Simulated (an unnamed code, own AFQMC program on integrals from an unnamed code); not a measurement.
# SnF₂+ (doublet): AFQMC on the coupled-cluster ladder, def2-TZVPP, part 2 of 2

unnamed code, Gaussian basis, and an in-house AFQMC program on its integrals; all values are calculated; def2-TZVPP, frozen cores. Earlier steps stand in the parts before.

### Step 9. Phaseless AFQMC, CISD trial on ROHF

It reads the integrals that the CCSD(T) run on this determinant wrote.

Launch:

```
afqmc ham --method phaseless --trial cisd --walkers 1500 --populations 20 --least-time 60 --time-step 0.005 --steps-per-block 50 --equilibration-blocks 28 --max-blocks 4000 --target-error 0.00024 --factor-cut 1e-05 --start spin_pure --seed 7834 --release-times 0.24,0.51,0.99,1.5 --release-step 0.03 --release-every 4 --taylor-order 6
```

The log of the run:

```text
orbitals 101  electrons 9 8  factors 806 of 894
reference energy -412.01402756 Eh
CCSD correlation -0.57669961 Eh in 17 cycles, weight of the determinant in the CISD state 0.8584
energy of the start -412.590728 Eh
 block  time / (1/Eh)  mean weight  energy / Eh
     1     0.250  1.0007  -412.588498
     2     0.500  0.9996  -412.598093
     3     0.750  1.0007  -412.603435
     4     1.000  1.0010  -412.609025
     5     1.250  1.0012  -412.612270
     6     1.500  1.0003  -412.612632
     7     1.750  1.0002  -412.615825
     8     2.000  1.0002  -412.610702
     9     2.250  0.9998  -412.609616
    10     2.500  1.0011  -412.610232
    11     2.750  1.0004  -412.607365
    13     3.250  0.9980  -412.614740
    15     3.750  1.0005  -412.615829
    17     4.250  1.0003  -412.610508
    19     4.750  1.0012  -412.614867
    21     5.250  1.0001  -412.613464
    23     5.750  0.9998  -412.617852
    25     6.250  0.9998  -412.611359
    27     6.750  0.9995  -412.608189
    29     7.250  0.9993  -412.613178
    31     7.750  0.9986  -412.610473
    33     8.250  1.0006  -412.613446
    35     8.750  1.0008  -412.613876
    37     9.250  1.0010  -412.609980
    39     9.750  1.0004  -412.609016
    41    10.250  0.9998  -412.610208
    43    10.750  0.9995  -412.605427
    45    11.250  1.0004  -412.611329
    47    11.750  0.9990  -412.605931
    49    12.250  1.0007  -412.609998
    51    12.750  1.0000  -412.608935
    53    13.250  1.0006  -412.609607
    55    13.750  0.9997  -412.611391
    57    14.250  1.0013  -412.610283
    59    14.750  0.9996  -412.614724
    61    15.250  0.9987  -412.614015
    63    15.750  1.0006  -412.614499
    65    16.250  0.9999  -412.611140
    67    16.750  0.9991  -412.610392
    69    17.250  1.0007  -412.612582
    71    17.750  1.0000  -412.616612
    73    18.250  1.0005  -412.619283
    75    18.750  1.0004  -412.612230
    77    19.250  1.0002  -412.616107
    79    19.750  0.9993  -412.618706
    81    20.250  0.9990  -412.610148
    83    20.750  0.9990  -412.615914
    85    21.250  1.0001  -412.613585
    87    21.750  0.9992  -412.615603
    89    22.250  1.0005  -412.610699
error from the spread of 20 populations
released: time / (1/Eh)  energy / Eh  error  mean overlap
  0.24  -412.613997  0.000562  0.9888
  0.51  -412.614876  0.000547  0.9817
  0.99  -412.613206  0.001194  0.9788
  1.50  -412.616367  0.001207  0.9499
energy -412.612396 +/- 0.000618 Eh
```

Hardware: 1 × NVIDIA H100 80GB HBM3 with 2 threads of AMD EPYC 7R13 (Zen 3), shared host.

Energy -11227.7553 ± 0.0168 eV. Caveats: constraint bias not in the error; error above the target.

### Step 10. CCSD(T) on UHF

Contents of in.yaml:

```yaml
crystal:
  periodic: [false, false, false]
  atoms:
    - {symbol: Sn, position_ang: [0.000000, -0.313993, 0.000000]}
    - {symbol: F, position_ang: [0.000000, 0.980982, -1.433988]}
    - {symbol: F, position_ang: [0.000000, 0.980980, 1.433989]}
basis:
  gaussian: {orbitals: def2-TZVPP}
total_charge: 1
magnetization: {spin_polarized: true, initial_magnetization: 1}
correlation: {method: ccsd_t, electrons: outside_noble_gas, hamiltonian_folder: ham}
```

Launch:

```
dft run in.yaml --threads 1 --pin off --events-out ev --progress --plain --max-ram 16896MiB --backend cuda --devices 0, --max-vram 18GiB
```

The log of the run, shortened:

```text
Functional definition: HF
  name "HF"
  cite "Fock, Z. Phys. 61, 126 (1930) doi:10.1007/BF01340294"
  parent pbe
[...]
894 factors; integrals over basis functions are off by at most 9.5e-4 eV
[...]
mean field -11211.61178461 eV, -412.0191335810 hartree, gradient 2.6e-6 eV, S^2 0.780793; 4 other end points of the search recorded, 0 dependent functions left out
determinant -11211.61178461 eV, -412.0191335810 hartree, with singles and doubles -11227.15010860 eV, -412.5901564552 hartree
determinant -11209.18750071 eV, -411.9300427908 hartree, with singles and doubles -11224.68165865 eV, -412.4994425928 hartree
determinant -11208.78213949 eV, -411.9151460410 hartree, with singles and doubles -11224.44302693 eV, -412.4906730391 hartree
11 core orbitals not correlated, not the lowest: weight in the atoms' cores, before any rotation towards them, 0.677 or more for the frozen orbitals, at most 0.319 for the correlated occupied ones
reference -11211.61178461 eV, -412.0191335810 hartree; 9, 8 occupied and 92, 93 virtual orbitals, 894 factors
second order -15.67500653 eV of doubles, -0.00000000 eV of singles
cycle   1  -15.53831414 eV  change    -1.8e0 eV  update   2.5e-2
[...]
cycle  12  -15.57850584 eV  change   -8.0e-6 eV  update   4.9e-6
perturbative correction -0.55619755 eV, -0.0204398828 hartree
Total energy: -11227.74648799 eV, -412.6120729938 hartree
```

Run time: 19 s. Hardware: 1 × NVIDIA H100 80GB HBM3 with 1 thread of AMD EPYC 7R13 (Zen 3), shared host; peak host memory 2.1 GiB.

From the report: ⟨S²⟩ of the determinant 0.781 (pure doublet: 0.75); correlation -16.1347 eV; T1 0.023; largest double amplitude 0.03.

This run also writes the integrals to the folder ham.

### Step 11. CCSD(T) on UHF

in.yaml: that of step 10 with these lines changed.

```diff
@@ -7,5 +7,5 @@
 basis:
-  gaussian: {orbitals: def2-TZVPP}
+  gaussian: {orbitals: "def2-QZVPP.json"}
 total_charge: 1
 magnetization: {spin_polarized: true, initial_magnetization: 1}
-correlation: {method: ccsd_t, electrons: outside_noble_gas, hamiltonian_folder: ham}
+correlation: {method: ccsd_t, electrons: outside_noble_gas}
```

Launched as before.

The log of the run, shortened:

```text
Functional definition: HF
  name "HF"
  cite "Fock, Z. Phys. 61, 126 (1930) doi:10.1007/BF01340294"
  parent pbe
[...]
1252 factors; integrals over basis functions are off by at most 8.9e-4 eV
[...]
mean field -11211.99737301 eV, -412.0333036933 hartree, gradient 2.2e-6 eV, S^2 0.779603; 2 other end points of the search recorded, 0 dependent functions left out
determinant -11211.99737301 eV, -412.0333036933 hartree, with singles and doubles -11228.98998063 eV, -412.6577705053 hartree
determinant -11209.53736691 eV, -411.9429001366 hartree, with singles and doubles -11226.42106403 eV, -412.5633645615 hartree
determinant -11209.12932777 eV, -411.9279049748 hartree, with singles and doubles -11226.18253384 eV, -412.5545987387 hartree
11 core orbitals not correlated, not the lowest: weight in the atoms' cores, before any rotation towards them, 0.680 or more for the frozen orbitals, at most 0.317 for the correlated occupied ones
reference -11211.99737301 eV, -412.0333036933 hartree; 9, 8 occupied and 176, 177 virtual orbitals, 1252 factors
second order -17.13369923 eV of doubles, -0.00000000 eV of singles
cycle   1  -16.85071187 eV  change    -2.4e0 eV  update   2.8e-2
[...]
cycle  11  -16.90796203 eV  change   -6.3e-6 eV  update   1.0e-5
perturbative correction -0.65452312 eV, -0.0240532808 hartree
Total energy: -11229.55985816 eV, -412.6787131183 hartree
```

It took 17 s on 1 × NVIDIA H100 80GB HBM3 with 1 thread of AMD EPYC 7R13 (Zen 3), shared host; peak host memory 2.1 GiB.

From the report: ⟨S²⟩ of the determinant 0.780 (pure doublet: 0.75); correlation -17.5625 eV; T1 0.022; largest double amplitude 0.03.

### Step 12. Phaseless AFQMC, CISD trial on UHF

It reads the integrals that the CCSD(T) run on this determinant wrote.

Launch:

```
afqmc ham --method phaseless --trial cisd --walkers 1500 --populations 20 --least-time 60 --time-step 0.005 --steps-per-block 50 --equilibration-blocks 28 --max-blocks 4000 --target-error 0.00024 --factor-cut 1e-05 --start spin_pure --seed 7834 --release-times 0.24,0.51,0.99,1.5 --release-step 0.03 --release-every 4 --taylor-order 6
```

The log of the run:

```text
orbitals 101  electrons 9 8  factors 806 of 894
reference energy -412.01913358 Eh
CCSD correlation -0.57249966 Eh in 16 cycles, weight of the determinant in the CISD state 0.8676
energy of the start -412.588124 Eh
 block  time / (1/Eh)  mean weight  energy / Eh
     1     0.250  1.0008  -412.588809
     2     0.500  0.9998  -412.599024
     3     0.750  1.0005  -412.604091
     4     1.000  1.0011  -412.610032
     5     1.250  1.0008  -412.611931
     6     1.500  1.0004  -412.609848
     7     1.750  1.0002  -412.612440
     8     2.000  1.0002  -412.611070
     9     2.250  0.9997  -412.610010
    10     2.500  1.0012  -412.613465
    11     2.750  1.0008  -412.609811
    13     3.250  0.9981  -412.615254
    15     3.750  1.0005  -412.615137
    17     4.250  1.0005  -412.614087
    19     4.750  1.0011  -412.613799
    21     5.250  1.0001  -412.614879
    23     5.750  0.9994  -412.617694
    25     6.250  1.0001  -412.615938
    27     6.750  0.9998  -412.610407
    29     7.250  0.9993  -412.614421
    31     7.750  0.9992  -412.611458
    33     8.250  1.0006  -412.612675
    35     8.750  1.0004  -412.613821
    37     9.250  1.0017  -412.613224
    39     9.750  1.0005  -412.611579
    41    10.250  0.9999  -412.612531
    43    10.750  0.9993  -412.608134
    45    11.250  1.0003  -412.610450
    47    11.750  0.9989  -412.612259
    49    12.250  1.0000  -412.612583
    51    12.750  0.9998  -412.609643
    53    13.250  1.0009  -412.613351
    55    13.750  0.9994  -412.611880
    57    14.250  1.0014  -412.612772
    59    14.750  1.0003  -412.613258
    61    15.250  0.9992  -412.610765
    63    15.750  1.0005  -412.617336
    65    16.250  0.9996  -412.609522
    67    16.750  0.9981  -412.608889
    69    17.250  1.0003  -412.612777
    71    17.750  1.0000  -412.609446
    73    18.250  1.0002  -412.616149
    75    18.750  1.0009  -412.612091
    77    19.250  1.0005  -412.616212
    79    19.750  0.9997  -412.611888
    81    20.250  0.9990  -412.609202
    83    20.750  0.9996  -412.615776
    85    21.250  1.0003  -412.615722
    87    21.750  0.9995  -412.611440
    89    22.250  1.0002  -412.612498
    91    22.750  0.9995  -412.610388
    93    23.250  1.0016  -412.614956
    95    23.750  1.0003  -412.614439
    97    24.250  0.9988  -412.608364
error from the spread of 20 populations
released: time / (1/Eh)  energy / Eh  error  mean overlap
  0.24  -412.612576  0.000513  0.9940
  0.51  -412.614276  0.000616  0.9863
  0.99  -412.613100  0.000616  0.9880
  1.50  -412.615372  0.000968  0.9734
energy -412.612479 +/- 0.000507 Eh
```

Energy -11227.7575 ± 0.0138 eV. Caveats: constraint bias not in the error; error above the target.

### Step 13. All levels side by side

On the ROHF determinant, counted from CCSD(T) (a yardstick, not exact):

```csv
level,energy (eV),from CCSD(T) (kJ/mol),statistical error (kJ/mol)
HF,-11211.4728,+1569.3,
MP2,-11227.3206,+40.2,
CCSD,-11227.1656,+55.2,
CCSD(T),-11227.7375,0.0,
"Phaseless AFQMC, CISD trial, step 0.005, 1500 walkers",-11227.7553,-1.7,1.6
```

On the UHF determinant, counted from CCSD(T) (a yardstick, not exact):

```
                                                level  energy (eV)  from CCSD(T) (kJ/mol)  statistical error (kJ/mol)
                                                   HF  -11211.6118                +1556.8                                     
                                                  MP2  -11227.2868                  +44.4                                     
                                                 CCSD  -11227.1903                  +53.7                                     
                                              CCSD(T)  -11227.7465                    0.0                                     
Phaseless AFQMC, CISD trial, step 0.005, 1500 walkers  -11227.7575                   -1.1                         1.3
```

The functionals' totals stand on their own zeros and serve differences with other points: PBE -11254.219 eV; r2SCAN -11259.078 eV; PBE0 -11253.912 eV; B3LYP -11260.966 eV; wB97M-V -11256.389 eV; B2PLYP -11248.793 eV.

### Step 14. Summary of results

The summary covers parts 1 to 2.

```
                                        quantity              value
Phaseless AFQMC, CISD trial on ROHF from CCSD(T)  -1.7 ± 1.6 kJ/mol
 Phaseless AFQMC, CISD trial on UHF from CCSD(T)  -1.1 ± 1.3 kJ/mol
```

On ROHF the phaseless walk with the CISD trial lies -1.7 kJ/mol from CCSD(T), within three error bars. On UHF the phaseless walk with the CISD trial lies -1.1 kJ/mol from CCSD(T), within three error bars. Error bars are statistical and leave out the constraint, the time step and what remains of the start. Sn carries a core potential, and spin-orbit coupling is left out.
